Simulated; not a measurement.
# Fe2B (I4/mcm): equation of state

Aim: the bulk modulus of Fe2B (I4/mcm) from energies at several volumes around the relaxed one, with shape and atoms relaxed at each.

The COD entry's cell or inner coordinates are ideal or old and differ from later refinements, so a difference from it is no clean test against experiment.

Method: DFT r²SCAN, scalar-relativistic, plane waves, PAW.

### Step 1. The system as given

It takes space group I4/mcm (No. 140, tetragonal). Conventional cell: a = 5.090 Å, b = 5.090 Å, c = 4.238 Å, α = 90.00°, β = 90.00°, γ = 90.00°. Fe (site symmetry m2m) has 4 B at 2.17 Å and 3 Fe at 2.41 to 2.43 Å as nearest neighbours. B (site symmetry 422) has 2 B at 2.12 Å and 8 Fe at 2.17 Å as nearest neighbours.

Coordinates:

```cif
data_structure
_symmetry_space_group_name_H-M 'P 1'
_symmetry_Int_Tables_number 1
_cell_length_a 4.1767
_cell_length_b 4.1767
_cell_length_c 4.1767
_cell_angle_alpha 104.917
_cell_angle_beta 104.917
_cell_angle_gamma 119.023
_cell_volume 54.90
loop_
_atom_site_label
_atom_site_type_symbol
_atom_site_fract_x
_atom_site_fract_y
_atom_site_fract_z
_atom_site_occupancy
Fe1 Fe 0.16761 0.66761 0.83522 1
Fe2 Fe 0.33239 0.16761 0.50000 1
Fe3 Fe 0.83239 0.33239 0.16478 1
Fe4 Fe 0.66761 0.83239 0.50000 1
B1 B 0.75000 0.75000 0.00000 1
B2 B 0.25000 0.25000 0.00000 1
```

An earlier run at r²SCAN left this cell at 9.151 Å³/atom and -0.06 GPa (12×12×12 mesh).

Volume factors to run: 0.980, 1.020, 0.960, 1.040.

### Step 2. At 0.980 of the relaxed volume

File input.yaml:

```yaml
crystal:
  lattice:
    - [-2.5279347186, 2.5279347186, 2.1049052592]
    - [2.5279347186, -2.5279347186, 2.1049052592]
    - [2.5279347186, 2.5279347186, -2.1049052592]
  atoms:
    - { symbol: Fe, position: [0.1676081062, 0.6676081062, 0.8352162124], spin: 2.7 }
    - { symbol: Fe, position: [0.3323918938, 0.1676081062, 0.5], spin: 2.7 }
    - { symbol: Fe, position: [0.8323918938, 0.3323918938, 0.1647837876], spin: 2.7 }
    - { symbol: Fe, position: [0.6676081062, 0.8323918938, 0.5], spin: 2.7 }
    - { symbol: B, position: [0.75, 0.75, 0.0] }
    - { symbol: B, position: [0.25, 0.25, 0.0] }
basis:
  ecutwfc: 500
  ecutrho_ratio: 4
kpoints:
  mp_grid: { grid: [12, 12, 12] }
hamiltonian:
  xc: r2scan
scf:
  occupations: { method: gaussian, width: 0.05 }
output:
  forces: true
  stress: true
  eigenvalues: true
  populations: true
magnetization:
  spin_polarized: true
relax:
  f_tol: 0.01
  max_steps: 40
  cell: { stress_tol: 0.1, fix: [volume] }
```

On the command line:

```sh
$ dft run input.yaml --threads 4 --pin off --max-ram 10240MiB --backend cpu --events-out ev --progress --plain --runs-dir out
```

The log of the run:

```text
Warning: RAYON_NUM_THREADS=4 ignored (pool sized by the plan → 4); use --threads N
Engine: dft, x86_64-unknown-linux-gnu
Pseudopotentials: kind: paw
Pseudopotential: Fe, paw, valence charge 16, recommended cutoff 500 eV (meta_gga), Fe.paw
Pseudopotential: B, paw, valence charge 3, recommended cutoff 500 eV (meta_gga), B.paw
Functional definition: r2SCAN
  parameter k0 = 0.174
  parameter k1 = 0.065
  parameter a1 = 4.9479
  exchange = r2scan_x(k0 = k0, k1 = k1, a1 = a1)
  correlation = r2scan_c
Crystal: 6 atoms, lattice volume = 53.805 Å³
Basis set: ecut = 500 eV, 1343 PW (Γ), exchange–correlation on 128×128×128 points (64 copies of the dense FFT grid, shifted against one another)
Bands: 49, of which v1, the nominal top of the filled ones, is band 35 counted from 1 (34 counted from 0)
Symmetry: 16 space group operations
Space group: I4/mcm (ITA 140), of the structure as read, at distance tolerance 3.8e-5 Å
Magnetic group: BNS 140.541 (UNI 1201), of the structure as read, at distance tolerance 3.8e-5 Å
k-points: 163 of 1728
Non-local potential: Fe, projectors of the file, l = 0: 3, l = 1: 2, l = 2: 3, l = 3: 1
Non-local potential: B, projectors of the file, l = 0: 2, l = 1: 2, l = 2: 1
PAW form: soft (Blöchl's): semilocal exchange-correlation on the pseudo side does not see the compensation charge
PAW frozen core: Fe, regenerated for the run's functional (the file was generated under x = pbe(κ = 0.804, μ = 0.2195149727645171), c = pbe(β = 0.06672455060314922))
PAW frozen core: B, regenerated for the run's functional (the file was generated under x = pbe(κ = 0.804, μ = 0.2195149727645171), c = pbe(β = 0.06672455060314922))
PAW one-centre angular grid: Fe, 590 points (default); XC on 160 Gauss nodes
PAW one-centre angular grid: B, 302 points (default); XC on 160 Gauss nodes
Initial density: superposition of atomic densities (chi_scale 0.1, normalization cell)
Starting moments: Σ|m| = 10.8 μB on 4 of 6 sites
Initial wavefunctions: pseudopotential atomic-orbital guess
Functional: x = r2scan, c = r2scan; τ floored in thin density (d = 2e-4 eV/Å³)
SCF iter   1: F=—  HF=-18258.538875 eV  |F-HF|=—  |Δ(HF+E_count)|=         —  Δρ=9.88e-2 (↑6.02e-2 ↓9.88e-2)  dr2=1.13e1  dr2_τ=1.38e-1  dr2_m=2.84e-1  M=9.660 μB ∫|m|=10.415 μB  β_m=1.00  ethr=3.10e-3  ⟨swp⟩=5.6  Hψ=54143  notcnv=0  defer=9
Mixer restart at iter 1: flushing history
preconditioner: auto → Kerker (q_TF=auto, 2.851 Å⁻¹)  [metal: Δε(μ)=0.001 eV  Ē_g=9.358 eV  σ=0.050 eV  W_gap=0.01  n_scr=16 (ndim 8)  ℏωp=31.2 eV  f_vac=0.000  D(μ)=2.61/eV (n_scr^D=16)]
spin=Collinear: Kerker preconditioning applied to the charge; magnetization (m = ρ↑ − ρ↓) channel mixes plain (no charge-response kernel on spin).
SCF iter   2: F=—  HF=-18255.858280 eV  |F-HF|=—  |Δ(HF+E_count)|=    2.68e0  Δρ=4.14e-2 (↑1.69e-2 ↓4.14e-2)  dr2=1.77e0  dr2_τ=2.90e-2  dr2_m=1.16e-1  M=9.584 μB ∫|m|=10.852 μB  β_m=1.00  ethr=3.10e-3  ⟨swp⟩=3.7  Hψ=33774  notcnv=0  defer=1391  κ⁻¹=1.0e0(r=1)
SCF iter   3: F=—  HF=-18256.339177 eV  |F-HF|=—  |Δ(HF+E_count)|=   4.81e-1  Δρ=1.18e-2 (↑9.79e-3 ↓1.18e-2)  dr2=1.10e-1  dr2_τ=3.71e-3  dr2_m=2.95e-3  M=9.510 μB ∫|m|=11.009 μB  β_m=1.00  ethr=2.53e-3  ⟨swp⟩=2.0  Hψ=20549  notcnv=0  defer=1401  κ⁻¹=4.1e-2(r=2)
SCF iter   4: F=—  HF=-18256.860251 eV  |F-HF|=—  |Δ(HF+E_count)|=         —  Δρ=1.25e-2 (↑7.86e-3 ↓1.25e-2)  dr2=1.03e-1  dr2_τ=2.55e-3  dr2_m=4.20e-3  M=9.393 μB ∫|m|=10.889 μB  β_m=1.00  ethr=1.57e-4  ⟨swp⟩=3.4  Hψ=30763  notcnv=0  defer=1396
Mixer restart at iter 4: flushing history
SCF iter   5: F=—  HF=-18257.454249 eV  |F-HF|=—  |Δ(HF+E_count)|=   5.94e-1  Δρ=8.98e-3 (↑5.42e-3 ↓8.98e-3)  dr2=5.81e-2  dr2_τ=1.41e-3  dr2_m=2.43e-3  M=9.329 μB ∫|m|=10.817 μB  β_m=1.00  ethr=1.47e-4  ⟨swp⟩=3.4  Hψ=28946  notcnv=0  defer=1406  κ⁻¹=1.0e0(r=1)
SCF iter   6: F=—  HF=-18258.118601 eV  |F-HF|=—  |Δ(HF+E_count)|=   6.64e-1  Δρ=3.39e-3 (↑3.39e-3 ↓3.24e-3)  dr2=2.07e-2  dr2_τ=9.03e-5  dr2_m=3.30e-5  M=9.178 μB ∫|m|=10.661 μB  β_m=1.00  ethr=8.29e-5  ⟨swp⟩=3.1  Hψ=33817  notcnv=0  defer=1414  κ⁻¹=4.1e-2(r=2)
SCF iter   7: F=—  HF=-18258.122894 eV  |F-HF|=—  |Δ(HF+E_count)|=   4.29e-3  Δρ=3.08e-3 (↑3.08e-3 ↓2.75e-3)  dr2=1.61e-2  dr2_τ=8.48e-5  dr2_m=5.59e-5  M=9.152 μB ∫|m|=10.635 μB  β_m=1.00  ethr=2.95e-5  ⟨swp⟩=2.1  Hψ=21264  notcnv=0  defer=1422  κ⁻¹=4.7e-3(r=3)
SCF iter   8: F=—  HF=-18258.101579 eV  |F-HF|=—  |Δ(HF+E_count)|=   2.13e-2  Δρ=1.88e-3 (↑1.88e-3 ↓1.01e-3)  dr2=1.06e-3  dr2_τ=2.94e-5  dr2_m=3.20e-4  M=9.111 μB ∫|m|=10.600 μB  β_m=1.00  ethr=2.30e-5  ⟨swp⟩=2.1  Hψ=30602  notcnv=0  defer=1422  κ⁻¹=1.5e-3(r=4)
SCF iter   9: F=—  HF=-18258.119493 eV  |F-HF|=—  |Δ(HF+E_count)|=   1.79e-2  Δρ=1.33e-3 (↑1.33e-3 ↓7.66e-4)  dr2=1.17e-3  dr2_τ=9.79e-6  dr2_m=4.91e-5  M=9.123 μB ∫|m|=10.611 μB  β_m=1.00  ethr=1.52e-6  ⟨swp⟩=2.0  Hψ=30739  notcnv=0  defer=1414  κ⁻¹=1.5e-3(r=5)
SCF iter  10: F=—  HF=-18258.122815 eV  |F-HF|=—  |Δ(HF+E_count)|=   3.32e-3  Δρ=8.03e-4 (↑8.03e-4 ↓4.23e-4)  dr2=4.61e-4  dr2_τ=2.79e-6  dr2_m=2.68e-5  M=9.135 μB ∫|m|=10.622 μB  β_m=1.00  ethr=1.52e-6  ⟨swp⟩=2.0  Hψ=24688  notcnv=0  defer=1414  κ⁻¹=1.1e-4(r=6)
SCF iter  11: F=—  HF=-18258.123072 eV  |F-HF|=—  |Δ(HF+E_count)|=   2.57e-4  Δρ=2.18e-4 (↑2.18e-4 ↓2.18e-4)  dr2=7.98e-5  dr2_τ=3.48e-7  dr2_m=6.87e-7  M=9.138 μB ∫|m|=10.622 μB  β_m=1.00  ethr=6.58e-7  ⟨swp⟩=1.6  Hψ=19699  notcnv=0  defer=1414  κ⁻¹=4.1e-5(r=7)
SCF iter  12: F=—  HF=-18258.123042 eV  |F-HF|=—  |Δ(HF+E_count)|=   2.95e-5  Δρ=1.31e-4 (↑1.31e-4 ↓1.17e-4)  dr2=2.38e-5  dr2_τ=1.37e-7  dr2_m=1.45e-6  M=9.137 μB ∫|m|=10.621 μB  β_m=1.00  ethr=1.14e-7  ⟨swp⟩=1.9  Hψ=19593  notcnv=0  defer=1414  κ⁻¹=3.1e-5(r=8)
SCF iter  13: F=—  HF=-18258.123063 eV  |F-HF|=—  |Δ(HF+E_count)|=   2.08e-5  Δρ=5.68e-5 (↑5.68e-5 ↓3.49e-5)  dr2=2.00e-6  dr2_τ=2.69e-8  dr2_m=1.49e-7  M=9.136 μB ∫|m|=10.620 μB  β_m=1.00  ethr=3.40e-8  ⟨swp⟩=2.0  Hψ=24679  notcnv=0  defer=1414  κ⁻¹=3.5e-6(r=8)
SCF iter  14: F=—  HF=-18258.123067 eV  |F-HF|=—  |Δ(HF+E_count)|=   4.32e-6  Δρ=2.21e-5 (↑2.21e-5 ↓1.74e-5)  dr2=2.75e-7  dr2_τ=7.51e-9  dr2_m=5.05e-8  M=9.136 μB ∫|m|=10.620 μB  β_m=1.00  ethr=2.86e-9  ⟨swp⟩=2.0  Hψ=26367  notcnv=0  defer=1414  κ⁻¹=2.8e-6(r=8)
SCF iter  15: F=—  HF=-18258.123068 eV  |F-HF|=—  |Δ(HF+E_count)|=   3.42e-7  Δρ=1.69e-5 (↑9.93e-6 ↓1.69e-5)  dr2=3.05e-7  dr2_τ=2.02e-9  dr2_m=1.41e-8  M=9.136 μB ∫|m|=10.620 μB  β_m=1.00  ethr=3.93e-10  ⟨swp⟩=2.0  Hψ=22128  notcnv=0  defer=1414  κ⁻¹=8.5e-7(r=8)
SCF iter  16: F=—  HF=-18258.123068 eV  |F-HF|=—  |Δ(HF+E_count)|=   9.37e-8  Δρ=4.59e-6 (↑4.30e-6 ↓4.59e-6)  dr2=1.17e-8  dr2_τ=2.91e-10  dr2_m=3.29e-9  M=9.136 μB ∫|m|=10.619 μB  β_m=1.00  ethr=3.93e-10  ⟨swp⟩=2.0  Hψ=22118  notcnv=0  defer=1414  κ⁻¹=5.5e-6(r=8)
SCF iter  17: F=—  HF=-18258.123068 eV  |F-HF|=—  |Δ(HF+E_count)|=   2.23e-9  Δρ=3.74e-6 (↑3.74e-6 ↓2.91e-6)  dr2=4.82e-9  dr2_τ=2.16e-10  dr2_m=9.79e-10  M=9.136 μB ∫|m|=10.619 μB  β_m=1.00  ethr=1.67e-11  ⟨swp⟩=2.0  Hψ=24314  notcnv=0  defer=1414  κ⁻¹=6.0e-6(r=8)
SCF iter  18: F=-18258.123068 eV  HF=-18258.123068 eV  |F-HF|=8.29e-9  |Δ(HF+E_count)|=   1.65e-8  Δρ=2.48e-6 (↑1.69e-6 ↓2.48e-6)  dr2=2.85e-9  dr2_τ=1.14e-10  dr2_m=5.54e-10  M=9.136 μB ∫|m|=10.619 μB  ethr=6.88e-12  ⟨swp⟩=7.8  Hψ=65715  notcnv=0
SCF 1 converged in 18 iterations: F = -18258.123068 eV  dr2 = 2.85e-9
relax step   1: F+E_penalty+E_count = -18258.12306791 eV  Δ(F+E_penalty+E_count) = +0.000e0 eV  max|allowed force component| = 2.289e-2 eV/Å  Δτ_max = 0.0000 Å  P = +4.827 GPa  Ω = 53.805 Å³  fix = [volume]  reactions: volume +4.827 GPa  (18 SCF iters, dr2 threshold 1.00e-7 eV, accepted)
[... 13 lines left out ...]
relax step   2: F+E_penalty+E_count = -18258.12323539 eV  Δ(F+E_penalty+E_count) = -1.675e-4 eV  max|allowed force component| = 1.187e-2 eV/Å  Δτ_max = 0.0009 Å  P = +4.794 GPa  Ω = 53.805 Å³  energy of the carried Pulay correction = +9.359e-16 eV  fix = [volume]  reactions: volume +4.794 GPa  (6 SCF iters, dr2 threshold 2.40e-7 eV, accepted)
[... 11 lines left out ...]
relax step   3: F+E_penalty+E_count = -18258.12331039 eV  Δ(F+E_penalty+E_count) = -7.499e-5 eV  max|allowed force component| = 2.517e-4 eV/Å  Δτ_max = 0.0010 Å  P = +4.760 GPa  Ω = 53.805 Å³  energy of the carried Pulay correction = +2.127e-17 eV  fix = [volume]  reactions: volume +4.760 GPa  (7 SCF iters, dr2 threshold 7.95e-8 eV, accepted)
[... 15 lines left out ...]
relax step   4: F+E_penalty+E_count = -18258.12330597 eV  Δ(F+E_penalty+E_count) = +4.419e-6 eV  max|allowed force component| = 2.859e-4 eV/Å  Δτ_max = 0.0000 Å  P = +4.761 GPa  Ω = 53.805 Å³  fix = [volume]  reactions: volume +4.761 GPa  stress off target by 1.28e-2 GPa on what of the cell is left free  SCF on the basis re-selected at this cell (its energy is not comparable with the rows above)  (10 SCF iters)
basis re-selected at this cell: Δ(F+E_penalty+E_count) = +4.419e-6 eV, ΔP = +0.001 GPa vs the last step (what re-selecting the basis moved, of the pressure what is left beyond the Pulay correction that the steps carried, after the strain that the cell walked since its last selection, with what the two solves' SCF thresholds leave and, on support functions, any second-order correction that the steps lacked; it is no measure of the basis error at this ecutwfc). This SCF's stress stands 1.28e-2 GPa from its target on what of the cell is left free (relax.cell.stress_tol is 1.00e-1 GPa) and its largest allowed force component is 2.86e-4 eV/Å (relax.f_tol is 1.00e-2 eV/Å): within both
SCF converged after 10 iterations
Stability not checked: this state was not tested for a lower state beside it, because the mixer in use, unlike msr1, does not test its closes by its own steps (another_mixer; see scf.mixing.algorithm and scf.lower_state_search)
Magnetization: 9.1342 μB (39.5671 up, 30.4329 down)
Absolute magnetization: 10.6209 μB (∫|ρ↑−ρ↓|, with the PAW one-centre terms)
Spin contamination: 0.3424 ħ² per cell (⟨S²⟩ above its minimum at these occupations)
Per-site moments (μB) at R_I (Å): [(2.4088919250047813, 0.8899053971952009), (2.408891925004781, 0.8899053971952011), (2.408891925004782, 0.8899053971952011), (2.4088919250047804, 0.8899053971952011), (-0.17217050494989425, 0.8669856938656483), (-0.17217050494989422, 0.8669856938656483)]
Free energy (F): -18258.123306 eV
Harris-Foulkes:  -18258.123306 eV  (|F-HF|=6.55e-11)
Internal energy: -18258.119250 eV  (E = F + TS)
E sigma→0 (E₀):  -18258.121278 eV
Entropy (-TS):   -0.004056 eV (-0.676 meV/atom)
Fermi energy:    18.996203 eV
--- Per-component energies (eV) ---
  E_band       = -872.135709
  E_kinetic    = 1503.866180
  E_local      = -8678.430190  (includes V_loc(G=0)·N_el)
  E_nonlocal   = 901.569056
  E_hartree    = 3694.539069
  E_xc         = -520.595203
  E_vxc        = -762.370938  (∫ρ·V_xc dr)
  E_paw        = -5668.412494  (= ΣΔE_a)
  E_vpaw       = -1278.557871  (= ΣTr[D̂ρ^β])
  E_aug_tail   = 0.001112  (compensation charges beyond the density's cutoff)
  E_vtau       = 52.709720  (kinetic-family band-sum trace: ∫τ·v_τ [+ j·A + Jᵃ·Aᵃ] dr)
  E_ewald      = -9489.461996
  E_core_change = -1.194784  (= ΣΔE_core)
  E_smearing   = -0.004056  (= −TS)
  E_closure    = -0.000000  (closes the sum)
  Σ components = -18258.123306   (vs F -18258.123306, Δ=0.00e0)
--- Forces (eV/Å), atoms counted from 1 ---
  atom   1  Fe    -0.00028585    -0.00028585     0.00000000
  atom   2  Fe    -0.00028585     0.00028585     0.00000000
  atom   3  Fe     0.00028585     0.00028585     0.00000000
  atom   4  Fe     0.00028585    -0.00028585     0.00000000
  atom   5  B      0.00000000     0.00000000     0.00000000
  atom   6  B     -0.00000000     0.00000000     0.00000000
  max |Σ_I F_I| component: 6.94e-18 eV/Å
--- Stress (GPa, compression-positive) ---
        4.767407       0.000000       0.000000
        0.000000       4.767407       0.000000
       -0.000000      -0.000000       4.748198
  P = ⅓ Tr σ = 4.7610 GPa (47.610 kbar)
--- Band table (eV; the first three rows and the last of 326) ---
  k-point 0 ↑: bands = ["-73.4788", "-73.4342", "-73.3914", "-73.3914", "-38.2558", "-38.2558", "-38.2242", "-38.2242", "-38.2193", "-38.1983", "-38.1498", "-38.1373", "-38.0405", "-37.9418", "-37.9192", "-37.9192", "5.8532", "11.4704", "13.2232", "13.3630", "13.6313", "13.6313", "14.1273", "14.3549", "14.3549", "14.5798", "14.5798", "14.8475", "15.6060", "15.6959", "16.1018", "16.2462", "16.2462", "16.4803", "17.1133", "17.1133", "17.5125", "18.6363", "19.9618", "19.9618", "21.7699", "21.7699", "22.9642", "23.1274", "24.0742", "27.6206", "27.8503", "27.8503", "28.1128"]
[... 3 lines left out ...]
--- Relaxed structure (3 steps of the walk, 3 accepted, 1 SCFs on fresh bases) ---
  F+E_penalty+E_count = -18258.12330597 eV   max|allowed force component| = 2.859e-4 eV/Å   (the final SCF, on the basis selected at the relaxed cell)
  cell:  # Å, volume = 53.8052 Å³
    - [-2.5298113806345697, 2.5298113806345697, 2.1017835002803595]
    - [2.5298113806345697, -2.5298113806345697, 2.1017835002803595]
    - [2.5298113806345697, 2.5298113806345697, -2.1017835002803595]
  atoms:
    - { symbol: Fe, position: [0.16734386747772673, 0.6673438674777268, 0.8346877349554536] }
    - { symbol: Fe, position: [0.3326561325222733, 0.16734386747772678, 0.5] }
    - { symbol: Fe, position: [0.8326561325222732, 0.3326561325222732, 0.1653122650445464] }
    - { symbol: Fe, position: [0.6673438674777268, 0.8326561325222732, 0.5] }
    - { symbol: B, position: [0.7500000000000001, 0.7500000000000001, -7.148141949685757e-21] }
    - { symbol: B, position: [0.25, 0.25, -7.148141949685757e-21] }
--- Löwdin populations: 6 sites ---
  site symbol       q [e]    m [muB]
     0     Fe     15.4258     2.4641
     1     Fe     15.4258     2.4641
     2     Fe     15.4258     2.4641
     3     Fe     15.4258     2.4641
     4      B      3.8264    -0.2667
     5      B      3.8264    -0.2667
  spilling = 0.009197 (of n_electrons = 70.000000)
```

Run time: 4.2 min. Hardware: 4 threads of Intel Xeon at 2.50GHz (Skylake/Cascade Lake), shared host; peak memory 1.2 GiB.

The steps of the relaxation:

```
step  energy from step 1 (meV/atom)  largest force component (eV/Å)  pressure (GPa)  volume (Å³/atom)
   1                            0.0                           0.023            4.83             8.968
   2                            0.0                           0.012            4.79             8.968
   3                            0.0                           0.000            4.76             8.968
   4                            0.0                           0.000            4.76             8.968
```

Step 1 is the start. Step 4 repeats the geometry before it on a plane-wave basis chosen anew for the final cell, which leaves the energy as it was.

Read off: volume 8.968 Å³/atom, pressure 4.76 GPa, a metal on this mesh, moments in the atoms' spheres Fe 2.41; B -0.17 μB.

(Part 1 of 4 ends here.)
